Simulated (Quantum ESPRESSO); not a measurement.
# IrRu (P-6m2) in Quantum ESPRESSO: a series of runs, part 3 of 3

Quantum ESPRESSO 7.5.

**5. Phonons, PBE, target pressure 20 GPa, at which the enthalpy is minimised**

pw.in reads:

```
&CONTROL
  calculation = 'scf'
  prefix = 'pwscf'
  outdir = './tmp'
  pseudo_dir = './pseudo'
  tprnfor = .true.
  tstress = .true.
  disk_io = 'low'
/
&SYSTEM
  ibrav = 0
  celldm(1) = 8
  nat = 2
  ntyp = 2
  ecutwfc = 45
  ecutrho = 360
  nbnd = 23
  occupations = 'smearing'
  smearing = 'mv'
  degauss = 0.01469973
/
&ELECTRONS
  conv_thr = 4d-10
  electron_maxstep = 120
  mixing_beta = 0.5
/
ATOMIC_SPECIES
Ir   192.2170 ir_pbe_v1.2.uspp.F.UPF
Ru   101.0700 ru_pbe_v1.2.uspp.F.UPF
CELL_PARAMETERS alat
  0.6436669578396   0.0000000000000   0.0000000000000
 -0.3218334789198   0.5574319370663   0.0000000000000
  0.0000000000000   0.0000000000000   1.0229790596070
ATOMIC_POSITIONS crystal
Ir     0.0000000000    0.0000000000    0.5000000000
Ru     0.6666666667    0.3333333333    0.0000000000
K_POINTS automatic
9 9 5 0 0 0
```

relax.in reads:

```
&CONTROL
  calculation = 'vc-relax'
  prefix = 'pwscf'
  outdir = './tmp'
  pseudo_dir = './pseudo'
  tprnfor = .true.
  tstress = .true.
  disk_io = 'low'
  nstep = 40
  forc_conv_thr = 0.0001
  etot_conv_thr = 1d-06
/
&SYSTEM
  ibrav = 0
  celldm(1) = 8
  nat = 2
  ntyp = 2
  ecutwfc = 45
  ecutrho = 360
  nbnd = 23
  occupations = 'smearing'
  smearing = 'mv'
  degauss = 0.01469973
/
&ELECTRONS
  conv_thr = 4d-10
  electron_maxstep = 120
  mixing_beta = 0.5
/
&IONS
  ion_dynamics = 'bfgs'
/
&CELL
  cell_dynamics = 'bfgs'
  press = 200
  press_conv_thr = 0.2
/
ATOMIC_SPECIES
Ir   192.2170 ir_pbe_v1.2.uspp.F.UPF
Ru   101.0700 ru_pbe_v1.2.uspp.F.UPF
CELL_PARAMETERS alat
  0.6436669578396   0.0000000000000   0.0000000000000
 -0.3218334789198   0.5574319370663   0.0000000000000
  0.0000000000000   0.0000000000000   1.0229790596070
ATOMIC_POSITIONS crystal
Ir     0.0000000000    0.0000000000    0.5000000000
Ru     0.6666666667    0.3333333333    0.0000000000
K_POINTS automatic
9 9 5 0 0 0
```

scf2.in reads:

```
&CONTROL
  calculation = 'scf'
  prefix = 'pwscf'
  outdir = './tmp'
  pseudo_dir = './pseudo'
  tprnfor = .true.
  tstress = .true.
  disk_io = 'low'
/
&SYSTEM
  ibrav = 0
  celldm(1) = 8
  nat = 2
  ntyp = 2
  ecutwfc = 45
  ecutrho = 360
  nbnd = 23
  occupations = 'smearing'
  smearing = 'mv'
  degauss = 0.01469973
/
&ELECTRONS
  conv_thr = 1d-13
  electron_maxstep = 120
  mixing_beta = 0.5
  startingpot = 'file'
  startingwfc = 'file'
/
ATOMIC_SPECIES
Ir   192.2170 ir_pbe_v1.2.uspp.F.UPF
Ru   101.0700 ru_pbe_v1.2.uspp.F.UPF
CELL_PARAMETERS alat
  0.6352690363424   0.0000000000000   0.0000000000000
 -0.3176345181712   0.5501591237101   0.0000000000000
  0.0000000000000   0.0000000000000   1.0115043459621
ATOMIC_POSITIONS crystal
Ir     0.0000000000    0.0000000000    0.5000000000
Ru     0.6666666667    0.3333333333    0.0000000000
K_POINTS automatic
9 9 5 0 0 0
```

ph.in reads:

```
phonons of IrRu
&INPUTPH
  prefix = 'pwscf'
  outdir = './tmp'
  tr2_ph = 1d-18
  fildyn = 'dyn'
  niter_ph = 90
  alpha_mix(1) = 0.4
/
0.0000000000 0.0000000000 0.0000000000
```

dynmat.in reads:

```
&INPUT
  fildyn = 'dyn'
  asr = 'crystal'
  filout = 'dynmat.disp'
  fileig = 'dynmat.eig'
/
```

Potentials or basis: GBRV 1.5 PBE.

On the command line:

```console
> OMP_NUM_THREADS=1 pw.x -in pw.in > pw.out
> OMP_NUM_THREADS=1 pw.x -in relax.in > relax.out
> OMP_NUM_THREADS=1 pw.x -in scf2.in > scf2.out
> OMP_NUM_THREADS=1 ph.x -in ph.in > ph.out
> OMP_NUM_THREADS=1 dynmat.x -in dynmat.in > dynmat.out
```

pw.out:

```text
This program is part of the open-source Quantum ESPRESSO suite
     for quantum simulation of materials; please cite
[... 9 lines left out ...]
     --------------------
     sticks:   dense  smooth     PW     G-vecs:    dense   smooth      PW
     Sum         661     313    109                21673     7571    1387

     Using Slab Decomposition

     bravais-lattice index     =            0
     lattice parameter (alat)  =       8.0000  a.u.
     unit-cell volume          =     187.9273 (a.u.)^3
     number of atoms/cell      =            2
     number of atomic types    =            2
     number of electrons       =        31.00
     number of Kohn-Sham states=           23
     kinetic-energy cutoff     =      45.0000  Ry
     charge density cutoff     =     360.0000  Ry
     scf convergence threshold =      4.0E-10
     mixing beta               =       0.5000
     number of iterations used =            8  plain     mixing
     Exchange-correlation= SLA  PW   PBE  PBE
                           (   1   4   3   4   0   0   0)

     celldm(1)=   8.000000  celldm(2)=   0.000000  celldm(3)=   0.000000
     celldm(4)=   0.000000  celldm(5)=   0.000000  celldm(6)=   0.000000

     crystal axes: (cart. coord. in units of alat)
               a(1) = (   0.643667   0.000000   0.000000 )
               a(2) = (  -0.321833   0.557432   0.000000 )
               a(3) = (   0.000000   0.000000   1.022979 )

     reciprocal axes: (cart. coord. in units 2 pi/alat)
               b(1) = (  1.553598  0.896970 -0.000000 )
               b(2) = (  0.000000  1.793941  0.000000 )
               b(3) = (  0.000000 -0.000000  0.977537 )

     PseudoPot. # 1 for Ir read from file:
     ir_pbe_v1.2.uspp.F.UPF
     Pseudo is Ultrasoft + core correction, Zval = 15.0
     Generated by new atomic code, or converted to UPF format
     Using radial grid of  983 points,  7 beta functions with:
                l(1) =   0
                l(2) =   0
                l(3) =   1
                l(4) =   1
                l(5) =   1
                l(6) =   2
                l(7) =   2
     Q(r) pseudized with  8 coefficients,  rinner =    1.400   1.400   1.400
                                                       1.400   1.400

     PseudoPot. # 2 for Ru read from file:
     ru_pbe_v1.2.uspp.F.UPF
     Pseudo is Ultrasoft + core correction, Zval = 16.0
     Generated by new atomic code, or converted to UPF format
     Using radial grid of  967 points,  6 beta functions with:
                l(1) =   0
                l(2) =   0
                l(3) =   1
                l(4) =   1
                l(5) =   2
                l(6) =   2
     Q(r) pseudized with  8 coefficients,  rinner =    1.300   1.300   1.300
                                                       1.300   1.300

     atomic species   valence    mass     pseudopotential
     Ir               15.00   192.21700     Ir( 1.00)
     Ru               16.00   101.07000     Ru( 1.00)

     12 Sym. Ops. (no inversion) found

   Cartesian axes

     site n.     atom                  positions (alat units)
         1        Ir     tau(   1) = (   0.0000000   0.0000000   0.5114895  )
         2        Ru     tau(   2) = (   0.3218335   0.1858106   0.0000000  )

     number of k points=    36  Marzari-Vanderbilt smearing, width (Ry)=  0.0147
                       cart. coord. in units 2pi/alat
        k(    1) = (   0.0000000   0.0000000   0.0000000), wk =   0.0049383
        k(    2) = (   0.0000000   0.0000000   0.1955074), wk =   0.0098765
        k(    3) = (   0.0000000   0.0000000   0.3910148), wk =   0.0098765
        k(    4) = (   0.0000000   0.1993268   0.0000000), wk =   0.0296296
        k(    5) = (   0.0000000   0.1993268   0.1955074), wk =   0.0592593
        k(    6) = (   0.0000000   0.1993268   0.3910148), wk =   0.0592593
[... 28 lines left out ...]
        k(   35) = (   0.5178662   0.8969705   0.1955074), wk =   0.0197531
        k(   36) = (   0.5178662   0.8969705   0.3910148), wk =   0.0197531

     Dense  grid:    21673 G-vectors     FFT dimensions: (  32,  32,  50)

     Smooth grid:     7571 G-vectors     FFT dimensions: (  24,  24,  36)

     Initial potential from superposition of free atoms

     starting charge      29.5000, renormalised to      31.0000

     negative rho (up, down):  4.594E-01 0.000E+00
     Starting wfcs are   25 randomized atomic wfcs

     Self-consistent Calculation

     iteration #  1     ecut=    45.00 Ry     beta= 0.50
     Davidson diagonalization with overlap
     ethr =  1.00E-02,  avg # of iterations =  5.0

     negative rho (up, down):  3.794E-01 0.000E+00

     total energy              =    -374.41107975 Ry
     estimated scf accuracy    <       3.90240686 Ry

     iteration #  2     ecut=    45.00 Ry     beta= 0.50
     Davidson diagonalization with overlap
     ethr =  1.00E-02,  avg # of iterations =  2.6
[... 78 lines left out ...]
     iteration # 11     ecut=    45.00 Ry     beta= 0.50
     Davidson diagonalization with overlap
     ethr =  1.87E-12,  avg # of iterations =  3.9

     negative rho (up, down):  3.908E-01 0.000E+00

     End of self-consistent calculation

          k = 0.0000 0.0000 0.0000 (   965 PWs)   bands (ev):

   -48.8955 -25.4626 -25.0878 -25.0878 -18.9199 -18.4692 -18.4692  14.3933
    17.3211  20.7960  20.7960  21.2494  22.0307  22.0307  22.2918  22.2918
    24.5867  25.0209  25.0209  33.1469  34.9295  38.4755  40.8844

          k = 0.0000 0.0000 0.1955 (   971 PWs)   bands (ev):

   -48.8957 -25.4528 -25.0877 -25.0877 -18.9381 -18.4696 -18.4696  14.7716
    17.4845  20.6496  20.6496  21.0283  21.6806  21.6806  22.8992  22.8992
    23.2329  25.0158  25.0158  34.8947  35.0933  37.8697  40.5841
[... 199 lines left out ...]
          k = 0.5179 0.8970 0.3910 (   969 PWs)   bands (ev):

   -48.7868 -25.5041 -25.4926 -25.3556 -18.9515 -18.9419 -18.8379  18.7511
    18.8317  19.0669  19.6635  20.3589  21.3479  22.4288  22.9738  24.8818
    25.1342  31.1086  31.8908  33.3487  33.6298  34.9335  35.3761

     the Fermi energy is    24.4126 ev

!    total energy              =    -376.04102659 Ry
     estimated scf accuracy    <          9.7E-12 Ry
     smearing contrib. (-TS)   =      -0.00103811 Ry
     internal energy E=F+TS    =    -376.03998848 Ry

     The total energy is F=E-TS. E is the sum of the following terms:
     one-electron contribution =     -40.69270727 Ry
     hartree contribution      =      46.38321621 Ry
     xc contribution           =     -76.38252386 Ry
     ewald contribution        =    -305.34797356 Ry

     convergence has been achieved in  11 iterations

     negative rho (up, down):  3.908E-01 0.000E+00

     Forces acting on atoms (cartesian axes, Ry/au):

     atom    1 type  1   force =     0.00000000    0.00000000    0.00000000
     atom    2 type  2   force =     0.00000000    0.00000000    0.00000000

     Total force =     0.000000     Total SCF correction =     0.000000

     Computing stress (Cartesian axis) and pressure

     negative rho (up, down):  3.908E-01 0.000E+00
          total   stress  (Ry/bohr**3)                   (kbar)     P=       53.61
   0.00036089   0.00000000   0.00000000           53.09        0.00        0.00
   0.00000000   0.00036089   0.00000000            0.00       53.09        0.00
   0.00000000   0.00000000   0.00037154            0.00        0.00       54.66

=------------------------------------------------------------------------------=
   JOB DONE.
=------------------------------------------------------------------------------=
```

relax.out:

```text
This program is part of the open-source Quantum ESPRESSO suite
     for quantum simulation of materials; please cite
[... 9 lines left out ...]
     --------------------
     sticks:   dense  smooth     PW     G-vecs:    dense   smooth      PW
     Sum         661     313    109                21673     7571    1387
[... 2382 lines left out ...]
   0.00135939  -0.00000000   0.00000000          199.97       -0.00        0.00
   0.00000000   0.00135939  -0.00000000            0.00      199.97       -0.00
   0.00000000  -0.00000000   0.00135991            0.00       -0.00      200.05

=------------------------------------------------------------------------------=
   JOB DONE.
=------------------------------------------------------------------------------=
```

It took 5.3 min on 1 thread of Arm Neoverse V2, shared host; peak memory 0.14 GiB.

Results:

```yaml
Free_energy: -5116.2185 eV
Relaxed_volume: 13.41 Å³/atom
Relaxed_cell: a = 2.689 Å, b = 2.689 Å, c = 4.282 Å, α = 90.00°, β = 90.00°, γ = 120.00°
Space_group_after_relaxing_to_0.05_Å: P-6m2 (No. 187)
Pressure_after_relaxing: 20.0 GPa
Band_gap_on_the_k_mesh: none (metal or under the smearing width)
Highest_phonon_frequency_at_Γ: 251 cm⁻¹
```

The path:
```csv
step,energy change (eV),largest force (eV/Å),pressure (GPa),volume (Å³)
1,0.0000,0.0000,5.36,27.85
2,0.2580,0.0000,37.69,25.82
3,0.0765,0.0000,19.62,26.85
4,0.0797,0.0000,20.03,26.82
5,0.0795,0.0000,20.00,26.82
```

Final structure:
```
Ir Ru
1.0
     2.68936    0.00000    0.00000
    -1.34468    2.32905    0.00000
     0.00000    0.00000    4.28212
Ir Ru
1 1
Direct
  0.00000 0.00000 0.50000
  0.66667 0.33333 0.00000
```

Phonon frequencies in cm⁻¹ (negative: imaginary):
| q point | frequencies |
| --- | --- |
| (0.000, 0.000, 0.000) | -1 -1 1 177 177 251 |

Optical modes at Γ, degenerate ones joined:
| cm⁻¹ | components | symmetry | active in |
| --- | --- | --- | --- |
| 177 | 2 | E' | IR and Raman |
| 251 | 1 | A''2 | IR |

Caveat: the mesh is thin for the phonons of a metal; the cell is more than 3 GPa from zero pressure, which shifts response properties.

**6. Phonons, PBE, target pressure 40 GPa, at which the enthalpy is minimised**

pw.in is that of step 5.

relax.in: that of step 5 with these lines changed.

```diff
@@ -34,3 +34,3 @@
   cell_dynamics = 'bfgs'
-  press = 200
+  press = 400
   press_conv_thr = 0.2
```

scf2.in: that of step 5 with these lines changed.

```diff
@@ -32,5 +32,5 @@
 CELL_PARAMETERS alat
-  0.6352690363424   0.0000000000000   0.0000000000000
- -0.3176345181712   0.5501591237101   0.0000000000000
-  0.0000000000000   0.0000000000000   1.0115043459621
+  0.6259944613224  -0.0000000000068   0.0000000000000
+ -0.3129972306553   0.5421271061369   0.0000000000000
+  0.0000000000000   0.0000000000000   0.9982190780875
 ATOMIC_POSITIONS crystal
```

ph.in is that of step 5.

dynmat.in is that of step 5.

Potentials or basis: GBRV 1.5 PBE.

On the command line:

```console
> OMP_NUM_THREADS=1 pw.x -in pw.in > pw.out
> OMP_NUM_THREADS=1 pw.x -in relax.in > relax.out
> OMP_NUM_THREADS=1 pw.x -in scf2.in > scf2.out
> OMP_NUM_THREADS=1 ph.x -in ph.in > ph.out
> OMP_NUM_THREADS=1 dynmat.x -in dynmat.in > dynmat.out
```

pw.out:

```text
This program is part of the open-source Quantum ESPRESSO suite
     for quantum simulation of materials; please cite
[... 9 lines left out ...]
     --------------------
     sticks:   dense  smooth     PW     G-vecs:    dense   smooth      PW
     Sum         661     313    109                21673     7571    1387

     Using Slab Decomposition

     bravais-lattice index     =            0
     lattice parameter (alat)  =       8.0000  a.u.
     unit-cell volume          =     187.9273 (a.u.)^3
     number of atoms/cell      =            2
     number of atomic types    =            2
     number of electrons       =        31.00
     number of Kohn-Sham states=           23
     kinetic-energy cutoff     =      45.0000  Ry
     charge density cutoff     =     360.0000  Ry
     scf convergence threshold =      4.0E-10
     mixing beta               =       0.5000
     number of iterations used =            8  plain     mixing
[... 211 lines left out ...]
    24.5867  25.0209  25.0209  33.1469  34.9295  38.4755  40.8844
[... 207 lines left out ...]
   -48.7868 -25.5041 -25.4926 -25.3556 -18.9515 -18.9419 -18.8379  18.7511
    18.8317  19.0669  19.6635  20.3589  21.3479  22.4288  22.9738  24.8818
    25.1342  31.1086  31.8908  33.3487  33.6298  34.9335  35.3761

     the Fermi energy is    24.4126 ev

!    total energy              =    -376.04102659 Ry
     estimated scf accuracy    <          9.7E-12 Ry
     smearing contrib. (-TS)   =      -0.00103811 Ry
     internal energy E=F+TS    =    -376.03998848 Ry

     The total energy is F=E-TS. E is the sum of the following terms:
     one-electron contribution =     -40.69270727 Ry
     hartree contribution      =      46.38321621 Ry
     xc contribution           =     -76.38252386 Ry
     ewald contribution        =    -305.34797356 Ry

     convergence has been achieved in  11 iterations

     negative rho (up, down):  3.908E-01 0.000E+00

     Forces acting on atoms (cartesian axes, Ry/au):

     atom    1 type  1   force =     0.00000000    0.00000000    0.00000000
     atom    2 type  2   force =     0.00000000    0.00000000    0.00000000

     Total force =     0.000000     Total SCF correction =     0.000000

     Computing stress (Cartesian axis) and pressure

     negative rho (up, down):  3.908E-01 0.000E+00
          total   stress  (Ry/bohr**3)                   (kbar)     P=       53.61
   0.00036089   0.00000000   0.00000000           53.09        0.00        0.00
   0.00000000   0.00036089   0.00000000            0.00       53.09        0.00
   0.00000000   0.00000000   0.00037154            0.00        0.00       54.66

=------------------------------------------------------------------------------=
   JOB DONE.
=------------------------------------------------------------------------------=
```

relax.out:

```text
This program is part of the open-source Quantum ESPRESSO suite
     for quantum simulation of materials; please cite
[... 9 lines left out ...]
     --------------------
     sticks:   dense  smooth     PW     G-vecs:    dense   smooth      PW
     Sum         661     313    109                21673     7571    1387
[... 2721 lines left out ...]
   0.00272107   0.00000000   0.00000000          400.28        0.00        0.00
   0.00000000   0.00272107   0.00000000            0.00      400.28        0.00
   0.00000000   0.00000000   0.00272131            0.00        0.00      400.32

=------------------------------------------------------------------------------=
   JOB DONE.
=------------------------------------------------------------------------------=
```

scf2.out:

```text
This program is part of the open-source Quantum ESPRESSO suite
     for quantum simulation of materials; please cite
[... 9 lines left out ...]
     --------------------
     sticks:   dense  smooth     PW     G-vecs:    dense   smooth      PW
     Sum         625     313     97                20029     7067    1279
[... 398 lines left out ...]
   0.00272107  -0.00000000   0.00000000          400.28       -0.00        0.00
  -0.00000000   0.00272107   0.00000000           -0.00      400.28        0.00
   0.00000000   0.00000000   0.00272131            0.00        0.00      400.32

=------------------------------------------------------------------------------=
   JOB DONE.
=------------------------------------------------------------------------------=
```

Run time: 5.4 min. Hardware: 1 thread of Arm Neoverse V2, shared host; peak memory 0.14 GiB.

What came out:

```yaml
Free_energy: -5116.0107 eV
Relaxed_volume: 12.85 Å³/atom
Relaxed_cell: a = 2.650 Å, b = 2.650 Å, c = 4.226 Å, α = 90.00°, β = 90.00°, γ = 120.00°
Space_group_after_relaxing_to_0.05_Å: P-6m2 (No. 187)
Pressure_after_relaxing: 40.0 GPa
Band_gap_on_the_k_mesh: none (metal or under the smearing width)
Highest_phonon_frequency_at_Γ: 279 cm⁻¹
```

The path:
```csv
step,energy change (eV),largest force (eV/Å),pressure (GPa),volume (Å³)
1,0.0000,0.0000,5.36,27.85
2,1.3733,0.0000,105.59,23.21
3,0.2502,0.0000,37.04,25.85
4,0.2920,0.0000,40.44,25.68
5,0.2865,0.0000,40.00,25.70
6,0.2864,0.0000,40.00,25.70
```

Final structure:
```
Ir Ru
1.0
     2.65010    0.00000    0.00000
    -1.32505    2.29505    0.00000
     0.00000    0.00000    4.22588
Ir Ru
1 1
Direct
  0.00000 0.00000 0.50000
  0.66667 0.33333 0.00000
```

Phonon frequencies in cm⁻¹ (negative: imaginary):
```
              q point          frequencies
(0.000, 0.000, 0.000)  -1 -1 1 188 188 279
```

Optical modes at Γ, degenerate ones joined:
| cm⁻¹ | components | symmetry | active in |
| --- | --- | --- | --- |
| 188 | 2 | E' | IR and Raman |
| 279 | 1 | A''2 | IR |

Caveat: the mesh is thin for the phonons of a metal; the cell is more than 3 GPa from zero pressure, which shifts response properties.

**7. Summary**

| cell | gap on the mesh (eV) | pressure (GPa) |
| --- | --- | --- |
| relaxed | none | 0.0 |
| relaxed to 5 GPa | none | 5.0 |
| relaxed to 10 GPa | none | 10.0 |
| relaxed to 20 GPa | none | 20.0 |
| relaxed to 40 GPa | none | 40.0 |

Alike in all rows: task phonons; level PBE; potentials or basis GBRV 1.5 PBE; no spin polarisation; k mesh 9 × 9 × 5; cutoff (eV) 612; smearing cold 0.2 eV.

Caveats: the mesh is thin for the phonons of a metal; the cell is more than 3 GPa from zero pressure, which shifts response properties (some runs).

Total energies depend on the potentials used, so only differences within one code and one set of settings carry meaning.
